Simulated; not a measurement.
# CoSi2: energy against the total moment, part 3 of 4

Does CoSi2 want a moment, and how stiff is it? The total moment is held at a row of values. Methods of the runs shown: PAW.

DFT PBE; a database cell (COD). The steps go on from the part before.

## 8. Total moment held at 0.5 μB, PAW

The COD entry's cell or inner coordinates are ideal or old and differ from later refinements, so a difference from it is no clean test against experiment.

input.yaml reads:

```yaml
crystal:
  lattice:
    - [0.0, 2.678, 2.678]
    - [2.678, 0.0, 2.678]
    - [2.678, 2.678, 0.0]
  atoms:
    - { symbol: Co, position: [0.0, 0.0, 0.0], spin: 0.5 }
    - { symbol: Si, position: [0.25, 0.25, 0.25] }
    - { symbol: Si, position: [0.75, 0.75, 0.75] }
magnetization:
  spin_polarized: true
  initial_magnetization: 0.5
  spin_locking: { lock_magnetization: hard }
kpoints:
  mp_grid: { grid: [11, 11, 11] }
scf:
  occupations: { method: fermi_dirac, width: 0.05 }
  lower_state_search: "off"
hamiltonian:
  xc: pbe
  pseudopotentials: { kind: paw }
output:
  forces: true
  stress: true
  eigenvalues: true
  write_density: true
  write_potential: true
  elf: true
  volumetric_format: npy
```

On the command line:

```bash
dft run input.yaml --threads 2 --pin off --max-ram 6144MiB --backend cpu --events-out ev --progress --plain --runs-dir out
```

The log of the run, shortened:

```text
Warning: output.stress: scf.convergence.dr2_threshold = 1e-7 eV (the SCF's general default) is looser than the 3e-10 eV advised for a printed stress (1e-10 eV for each atom of the cell: 3). What an SCF threshold leaves in a stress goes as its square root, and in the free energy as the [...]
Pseudopotentials: kind: paw
Pseudopotential: Co, paw, valence charge 17, recommended cutoff 420 eV (normal)
Pseudopotential: Si, paw, valence charge 4, recommended cutoff 420 eV (normal)
Functional definition: PBE
[...]
Crystal: 3 atoms, lattice volume = 38.412 Å³
[...]
  atom   1  Co    -0.00000000     0.00000000    -0.00000000
  atom   2  Si    -0.00000000    -0.00000000     0.00000000
  atom   3  Si    -0.00000000     0.00000000    -0.00000000
[...]
--- Stress (GPa, compression-positive) ---
        1.102877       0.000000       0.000000
       -0.000000       1.102877      -0.000000
        0.000000      -0.000000       1.102877
  P = ⅓ Tr σ = 1.1029 GPa (11.029 kbar)
--- Band table (eV; the first three rows and the last of 112) ---
  k-point 0 ↑: bands = ["-82.0506", "-45.3618", "-45.3618", "-45.3618", "-0.3079", "8.6965", "8.6965", "8.6965", "10.8250", "10.8250", "13.5985", "16.2166", "16.2166", "16.2166", "16.2363", "16.2363", "16.2363"]
[...]
```

Run time: 2.1 s. Hardware: 2 threads of Intel Xeon 6975P-C (Granite Rapids), shared host; peak memory 0.42 GiB.

Result: total moment 0.50 μB; site moments Co1 0.28, Si2 0.04, Si3 0.04 μB; pressure 1.10 GPa; no gap.

The fields are shown in the conventional cell of this run's space group, carried over from its grid by interpolation.

Density in a lattice plane of the grid's cell (edges 5.36 and 5.36 Å, at 0.250 of the third edge), which holds Si.

Values in e/Å³, 12 rows by 12 columns:
```
0.24 0.28 0.36 0.39 0.36 0.28 0.24 0.28 0.36 0.39 0.36 0.28
0.30 0.36 0.35 0.25 0.35 0.36 0.30 0.36 0.35 0.25 0.35 0.36
0.34 0.39 0.25 0.08 0.25 0.39 0.34 0.39 0.25 0.08 0.25 0.39
0.30 0.36 0.35 0.25 0.35 0.36 0.30 0.36 0.35 0.25 0.35 0.36
0.24 0.28 0.36 0.39 0.36 0.28 0.24 0.28 0.36 0.39 0.36 0.28
0.22 0.24 0.30 0.34 0.30 0.24 0.22 0.24 0.30 0.34 0.30 0.24
0.24 0.28 0.36 0.39 0.36 0.28 0.24 0.28 0.36 0.39 0.36 0.28
0.30 0.36 0.35 0.25 0.35 0.36 0.30 0.36 0.35 0.25 0.35 0.36
0.34 0.39 0.25 0.08 0.25 0.39 0.34 0.39 0.25 0.08 0.25 0.39
0.30 0.36 0.35 0.25 0.35 0.36 0.30 0.36 0.35 0.25 0.35 0.36
0.24 0.28 0.36 0.39 0.36 0.28 0.24 0.28 0.36 0.39 0.36 0.28
0.22 0.24 0.30 0.34 0.30 0.24 0.22 0.24 0.30 0.34 0.30 0.24
```
Columns run along the first of these edges and rows up along the second, over one cell in 12 and 12 even steps from the bottom left corner. Atoms in the plane (fractional): Si at (0.25, 0.25), Si at (0.75, 0.75), Si at (0.25, 0.75), Si at (0.75, 0.25).

ELF in the same plane.

Values, 12 rows by 12 columns:
```
0.36 0.50 0.64 0.66 0.64 0.50 0.36 0.50 0.64 0.66 0.64 0.50
0.56 0.64 0.46 0.30 0.46 0.64 0.56 0.64 0.46 0.30 0.46 0.64
0.64 0.66 0.30 0.35 0.30 0.66 0.64 0.66 0.30 0.35 0.30 0.66
0.56 0.64 0.46 0.30 0.46 0.64 0.56 0.64 0.46 0.30 0.46 0.64
0.36 0.50 0.64 0.66 0.64 0.50 0.36 0.50 0.64 0.66 0.64 0.50
0.26 0.36 0.56 0.64 0.56 0.36 0.26 0.36 0.56 0.64 0.56 0.36
0.36 0.50 0.64 0.66 0.64 0.50 0.36 0.50 0.64 0.66 0.64 0.50
0.56 0.64 0.46 0.30 0.46 0.64 0.56 0.64 0.46 0.30 0.46 0.64
0.64 0.66 0.30 0.35 0.30 0.66 0.64 0.66 0.30 0.35 0.30 0.66
0.56 0.64 0.46 0.30 0.46 0.64 0.56 0.64 0.46 0.30 0.46 0.64
0.36 0.50 0.64 0.66 0.64 0.50 0.36 0.50 0.64 0.66 0.64 0.50
0.26 0.36 0.56 0.64 0.56 0.36 0.26 0.36 0.56 0.64 0.56 0.36
```
Columns run along the first of these edges and rows up along the second, over one cell in 12 and 12 even steps from the bottom left corner. Atoms in the plane (fractional): Si at (0.25, 0.25), Si at (0.75, 0.75), Si at (0.25, 0.75), Si at (0.75, 0.25).

Both are smooth fields of the valence electrons: close to the nuclei they are not physical.

Spin density (up less down) in a lattice plane of the grid's cell (edges 5.36 and 5.36 Å, at 0.250 of the third edge), which holds Si.

Ten even steps from ' ' (0.00 e/Å³) to '@' (0.01 e/Å³):
```
++++****##########****++++++****##########****++
++**##%%@@@@%%@@@@%%##**++**##%%@@@@%%@@@@%%##**
****%%@@@@**++**@@@@%%******%%@@@@**++**@@@@%%**
**##%%%%++::..::++%%%%##**##%%%%++::..::++%%%%##
**##%%##==      ==##%%##**##%%##==      ==##%%##
**##%%%%++::..::++%%%%##**##%%%%++::..::++%%%%##
****%%@@@@**++**@@@@%%******%%@@@@**++**@@@@%%**
++**##%%@@@@%%@@@@%%##**++**##%%@@@@%%@@@@%%##**
++++****##########****++++++****##########****++
++++++++**********++++++++++++++**********++++++
++++****##########****++++++****##########****++
++**##%%@@@@%%@@@@%%##**++**##%%@@@@%%@@@@%%##**
****%%@@@@**++**@@@@%%******%%@@@@**++**@@@@%%**
**##%%%%++::..::++%%%%##**##%%%%++::..::++%%%%##
**##%%##==      ==##%%##**##%%##==      ==##%%##
**##%%%%++::..::++%%%%##**##%%%%++::..::++%%%%##
****%%@@@@**++**@@@@%%******%%@@@@**++**@@@@%%**
++**##%%@@@@%%@@@@%%##**++**##%%@@@@%%@@@@%%##**
++++****##########****++++++****##########****++
++++++++**********++++++++++++++**********++++++
```
Columns run along the first of these edges and rows up along the second, over one cell in 24 and 20 even steps from the bottom left corner. Atoms in the plane (fractional): Si at (0.25, 0.25), Si at (0.75, 0.75), Si at (0.25, 0.75), Si at (0.75, 0.25).

The highest ELF values outside the cores: 0.76 on the Si–Co line, 0.9 Å from Si.

## 9. Total moment held at 0.75 μB, PAW

Edit input.yaml of step 8 so:

```diff
@@ -6,3 +6,3 @@
   atoms:
-    - { symbol: Co, position: [0.0, 0.0, 0.0], spin: 0.5 }
+    - { symbol: Co, position: [0.0, 0.0, 0.0], spin: 0.75 }
     - { symbol: Si, position: [0.25, 0.25, 0.25] }
@@ -11,3 +11,3 @@
   spin_polarized: true
-  initial_magnetization: 0.5
+  initial_magnetization: 0.75
   spin_locking: { lock_magnetization: hard }
@@ -25,5 +25 @@
   eigenvalues: true
-  write_density: true
-  write_potential: true
-  elf: true
-  volumetric_format: npy
```

On the command line:

```bash
dft run input.yaml --threads 2 --pin off --max-ram 6144MiB --backend cpu --events-out ev --progress --plain --runs-dir out
```

The log of the run, shortened:

```text
Warning: output.stress: scf.convergence.dr2_threshold = 1e-7 eV (the SCF's general default) is looser than the 3e-10 eV advised for a printed stress (1e-10 eV for each atom of the cell: 3). What an SCF threshold leaves in a stress goes as its square root, and in the free energy as the [...]
[... 4 set-up lines as earlier in the session ...]
[...]
Crystal: 3 atoms, lattice volume = 38.412 Å³
[...]
  atom   1  Co    -0.00000000     0.00000000    -0.00000000
  atom   2  Si    -0.00000000     0.00000000    -0.00000000
  atom   3  Si     0.00000000    -0.00000000     0.00000000
[...]
--- Stress (GPa, compression-positive) ---
        2.339456       0.000000       0.000000
        0.000000       2.339456       0.000000
        0.000000       0.000000       2.339456
  P = ⅓ Tr σ = 2.3395 GPa (23.395 kbar)
--- Band table (eV; the first three rows and the last of 112) ---
  k-point 0 ↑: bands = ["-82.1563", "-45.4650", "-45.4650", "-45.4650", "-0.3357", "8.6386", "8.6386", "8.6386", "10.7347", "10.7347", "13.5774", "16.1598", "16.1598", "16.1598", "16.1966", "16.1966", "16.1966"]
[...]
```

It took 1.6 s on 2 threads of Intel Xeon 6975P-C (Granite Rapids), shared host; peak memory 0.41 GiB.

In short: total moment 0.75 μB; site moments Co1 0.40, Si2 0.07, Si3 0.07 μB; pressure 2.34 GPa; no gap.

## 10. Total moment held at 1 μB, PAW

Edit input.yaml of step 9 so:

```diff
@@ -6,3 +6,3 @@
   atoms:
-    - { symbol: Co, position: [0.0, 0.0, 0.0], spin: 0.75 }
+    - { symbol: Co, position: [0.0, 0.0, 0.0], spin: 1.0 }
     - { symbol: Si, position: [0.25, 0.25, 0.25] }
@@ -11,3 +11,3 @@
   spin_polarized: true
-  initial_magnetization: 0.75
+  initial_magnetization: 1.0
   spin_locking: { lock_magnetization: hard }
```

On the command line:

```bash
dft run input.yaml --threads 2 --pin off --max-ram 6144MiB --backend cpu --events-out ev --progress --plain --runs-dir out
```

The log of the run:

```text
Warning: output.stress: scf.convergence.dr2_threshold = 1e-7 eV (the SCF's general default) is looser than the 3e-10 eV advised for a printed stress (1e-10 eV for each atom of the cell: 3). What an SCF threshold leaves in a stress goes as its square root, and in the free energy as the threshold itself, and one threshold admits the most on a small cell: of the crystals measured, under no hybrid functional and no lock of the moments, on runs that ended without the residual-converged pass, on stresses that held no estimate of that error, the worst erred by over 100 MPa in a component at 1e-7 eV an atom and by under 5 at 1e-10. Set scf.convergence.dr2_threshold to 3e-10 eV or tighter. The threshold is an SCF's pass mark: one that does not reach it within its budget of iterations ends unconverged, or closes short of it on a stop that the run arms, and scf.convergence.dr2_threshold's page says what that costs each kind of run
[... 9 set-up lines as earlier in the session ...]
Crystal: 3 atoms, lattice volume = 38.412 Å³
Basis set: ecut = 420 eV, 749 PW (Γ), exchange–correlation on 54×54×54 points (8 copies of the dense FFT grid, shifted against one another)
Bands: 17, of which v1, the nominal top of the filled ones, is band 13 counted from 1 (12 counted from 0)
[... 2 set-up lines as earlier in the session ...]
Magnetic group: BNS 225.116 (UNI 1618), of the structure as read, at distance tolerance 3.4e-5 Å
k-points: 56 of 1331
[... 6 set-up lines as earlier in the session ...]
Starting moments: Σ|m| = 1 μB on 1 of 3 sites
[... 2 set-up lines as earlier in the session ...]
SCF iter   1: F=—  HF=-6399.835930 eV  |F-HF|=—  |Δ(HF+E_count)|=         —  Δρ=9.20e-2 (↑4.01e-2 ↓9.20e-2)  dr2=7.45e0  dr2_m=2.94e-1  M=1.000 μB ∫|m|=1.000 μB  β_m=0.30  ethr=3.10e-3  ⟨swp⟩=5.7  Hψ=9705  notcnv=0
preconditioner: auto → Kerker (q_TF=auto, 2.540 Å⁻¹)  [metal: Δε(μ)=0.008 eV  Ē_g=9.059 eV  σ=0.050 eV  W_gap=0.04  n_scr=14 (ndim 8)  ℏωp=24.7 eV  f_vac=0.000  D(μ)=1.41/eV (n_scr^D=14)]
spin=Collinear: Kerker preconditioning applied to the charge; magnetization (m = ρ↑ − ρ↓) channel mixes plain (no charge-response kernel on spin).
SCF iter   2: F=—  HF=-6399.206936 eV  |F-HF|=—  |Δ(HF+E_count)|=   6.29e-1  Δρ=5.63e-2 (↑5.63e-2 ↓3.48e-2)  dr2=1.55e0  dr2_m=6.17e-2  M=1.000 μB ∫|m|=1.000 μB  β_m=0.28  ethr=3.10e-3  ⟨swp⟩=3.1  Hψ=4685  notcnv=0  defer=23
SCF iter   3: F=—  HF=-6398.998994 eV  |F-HF|=—  |Δ(HF+E_count)|=   2.08e-1  Δρ=2.63e-2 (↑2.18e-2 ↓2.63e-2)  dr2=9.60e-1  dr2_m=7.59e-2  M=1.000 μB ∫|m|=1.000 μB  β_m=0.43  ethr=3.10e-3  ⟨swp⟩=2.2  Hψ=3865  notcnv=0  defer=21
SCF iter   4: F=—  HF=-6398.770768 eV  |F-HF|=—  |Δ(HF+E_count)|=   2.28e-1  Δρ=1.80e-2 (↑1.80e-2 ↓1.05e-2)  dr2=1.89e-1  dr2_m=8.64e-3  M=1.000 μB ∫|m|=1.000 μB  β_m=0.73  ethr=3.10e-3  ⟨swp⟩=2.3  Hψ=2647  notcnv=0  defer=20
SCF iter   5: F=—  HF=-6398.732979 eV  |F-HF|=—  |Δ(HF+E_count)|=   3.78e-2  Δρ=5.08e-3 (↑5.08e-3 ↓3.52e-3)  dr2=2.61e-2  dr2_m=1.48e-3  M=1.000 μB ∫|m|=1.000 μB  β_m=0.66  ethr=7.57e-4  ⟨swp⟩=2.1  Hψ=3239  notcnv=0  defer=21
SCF iter   6: F=—  HF=-6398.724632 eV  |F-HF|=—  |Δ(HF+E_count)|=   8.35e-3  Δρ=2.89e-3 (↑1.97e-3 ↓2.89e-3)  dr2=9.34e-3  dr2_m=8.96e-5  M=1.000 μB ∫|m|=1.000 μB  β_m=0.83  ethr=1.04e-4  ⟨swp⟩=2.5  Hψ=3733  notcnv=0  defer=21
SCF iter   7: F=—  HF=-6398.724411 eV  |F-HF|=—  |Δ(HF+E_count)|=   2.21e-4  Δρ=8.71e-4 (↑5.95e-4 ↓8.71e-4)  dr2=4.71e-4  dr2_m=7.11e-6  M=1.000 μB ∫|m|=1.000 μB  β_m=0.92  ethr=3.74e-5  ⟨swp⟩=2.4  Hψ=2638  notcnv=0  defer=21
SCF iter   8: F=—  HF=-6398.724408 eV  |F-HF|=—  |Δ(HF+E_count)|=   3.28e-6  Δρ=9.74e-5 (↑4.76e-5 ↓9.74e-5)  dr2=4.65e-6  dr2_m=3.38e-7  M=1.000 μB ∫|m|=1.000 μB  β_m=0.96  ethr=1.89e-6  ⟨swp⟩=1.7  Hψ=2382  notcnv=0  defer=21
SCF iter   9: F=—  HF=-6398.724396 eV  |F-HF|=—  |Δ(HF+E_count)|=   1.21e-5  Δρ=1.72e-5 (↑6.28e-6 ↓1.72e-5)  dr2=1.16e-7  dr2_m=1.67e-8  M=1.000 μB ∫|m|=1.000 μB  β_m=0.98  ethr=1.86e-8  ⟨swp⟩=2.1  Hψ=2964  notcnv=0  defer=21
iter 10 met the thresholds in force, and the SCF goes on: an eigenvalue changes by 0.82 meV, over its tolerance of 0.50 meV (output.eigenvalues, Limitations)
SCF iter  10: F=-6398.724396 eV  HF=-6398.724396 eV  |F-HF|=1.46e-8  |Δ(HF+E_count)|=   1.20e-7  Δρ=6.41e-6 (↑2.19e-6 ↓6.41e-6)  dr2=1.96e-8  dr2_m=1.69e-9  M=1.000 μB ∫|m|=1.000 μB  β_m=0.99  ethr=4.00e-10  ⟨swp⟩=5.5  Hψ=8251  notcnv=0
SCF iter  11: F=-6398.724396 eV  HF=-6398.724396 eV  |F-HF|=1.16e-9  |Δ(HF+E_count)|=   1.31e-9  Δρ=9.83e-7 (↑9.83e-7 ↓9.72e-7)  dr2=1.45e-9  dr2_m=1.42e-12  M=1.000 μB ∫|m|=1.000 μB  ethr=7.83e-11  ⟨swp⟩=2.0  Hψ=5984  notcnv=0
SCF 1 converged in 11 iterations: F = -6398.724396 eV  dr2 = 1.45e-9
SCF converged after 11 iterations
Stability checked in part: among states of this total moment the steps that led to this state did not find it unstable. No probe was made; neither looks for a lower state of another moment (fixed_total_moment; see scf.lower_state_search)
an eigenvalue changed by more than its tolerance at an iteration that met the thresholds in force, so the SCF went on 1 time: the last check found none over its tolerance
Magnetization: 1.0000 μB (13.0000 up, 12.0000 down)
Absolute magnetization: 1.0003 μB (∫|ρ↑−ρ↓|, with the PAW one-centre terms)
Spin contamination: 0.0018 ħ² per cell (⟨S²⟩ above its minimum at these occupations)
Per-site moments (μB) at R_I (Å): [(0.5553087379024602, 0.9566766129255746), (0.09018515129702664, 0.9566766129255748), (0.09018515129702646, 0.9566766129255746)]
Free energy (F): -6398.724396 eV
Harris-Foulkes:  -6398.724396 eV  (|F-HF|=1.16e-9)
Internal energy: -6398.708910 eV  (E = F + TS)
E sigma→0 (E₀):  -6398.716653 eV
Entropy (-TS):   -0.015486 eV (-5.162 meV/atom)
Fermi energy:    13.401844 (↑ 14.348487, ↓ 12.455201) eV
--- Per-component energies (eV) ---
  E_band       = -285.030728
  E_kinetic    = 547.497666
  E_local      = -4094.957891  (includes V_loc(G=0)·N_el)
  E_nonlocal   = 502.083223
  E_hartree    = 1780.751583
  E_xc         = -274.234238
  E_vxc        = -305.388707  (∫ρ·V_xc dr)
  E_paw        = -2541.362971  (= ΣΔE_a)
  E_vpaw       = -495.765198  (= ΣTr[D̂ρ^β])
  E_aug_tail   = 0.000155  (compensation charges beyond the density's cutoff)
  E_ewald      = -2318.486437
  E_smearing   = -0.015486  (= −TS)
  E_closure    = 0.000000  (closes the sum)
  Σ components = -6398.724396   (vs F -6398.724396, Δ=0.00e0)
--- Forces (eV/Å), atoms counted from 1 ---
  atom   1  Co    -0.00000000     0.00000000     0.00000000
  atom   2  Si     0.00000000    -0.00000000     0.00000000
  atom   3  Si     0.00000000    -0.00000000    -0.00000000
  max |Σ_I F_I| component: 4.63e-17 eV/Å
--- Stress (GPa, compression-positive) ---
        4.644083      -0.000000       0.000000
        0.000000       4.644083      -0.000000
        0.000000      -0.000000       4.644083
  P = ⅓ Tr σ = 4.6441 GPa (46.441 kbar)
--- Band table (eV; the first three rows and the last of 112) ---
  k-point 0 ↑: bands = ["-82.2638", "-45.5714", "-45.5714", "-45.5714", "-0.3558", "8.5825", "8.5825", "8.5825", "10.6454", "10.6454", "13.5637", "16.1032", "16.1032", "16.1032", "16.1668", "16.1668", "16.1668"]
  k-point 1 ↑: bands = ["-82.2638", "-45.5716", "-45.5714", "-45.5714", "-0.2301", "8.2897", "8.6270", "8.6270", "10.6117", "10.6117", "13.5855", "14.6511", "15.3115", "15.3115", "16.9668", "16.9668", "17.7947"]
  k-point 2 ↑: bands = ["-82.2638", "-45.5721", "-45.5715", "-45.5715", "0.1440", "7.5136", "8.7464", "8.7464", "10.5441", "10.5441", "12.6205", "14.5087", "14.5087", "14.6585", "16.9795", "16.9795", "17.7485"]
  k-point 55 ↓: bands = ["-81.6544", "-44.9772", "-44.9770", "-44.9763", "4.7668", "4.8212", "6.8119", "7.4596", "10.6028", "10.7655", "11.1834", "11.6692", "12.3937", "16.1563", "17.0908", "18.7889", "19.9445"]
```

Wall time 1.7 s (2 threads of Intel Xeon 6975P-C (Granite Rapids), shared host); peak memory 0.41 GiB.

In short: total moment 1.00 μB; site moments Co1 0.56, Si2 0.09, Si3 0.09 μB; pressure 4.64 GPa; no gap.

[end of part 3 of 4]
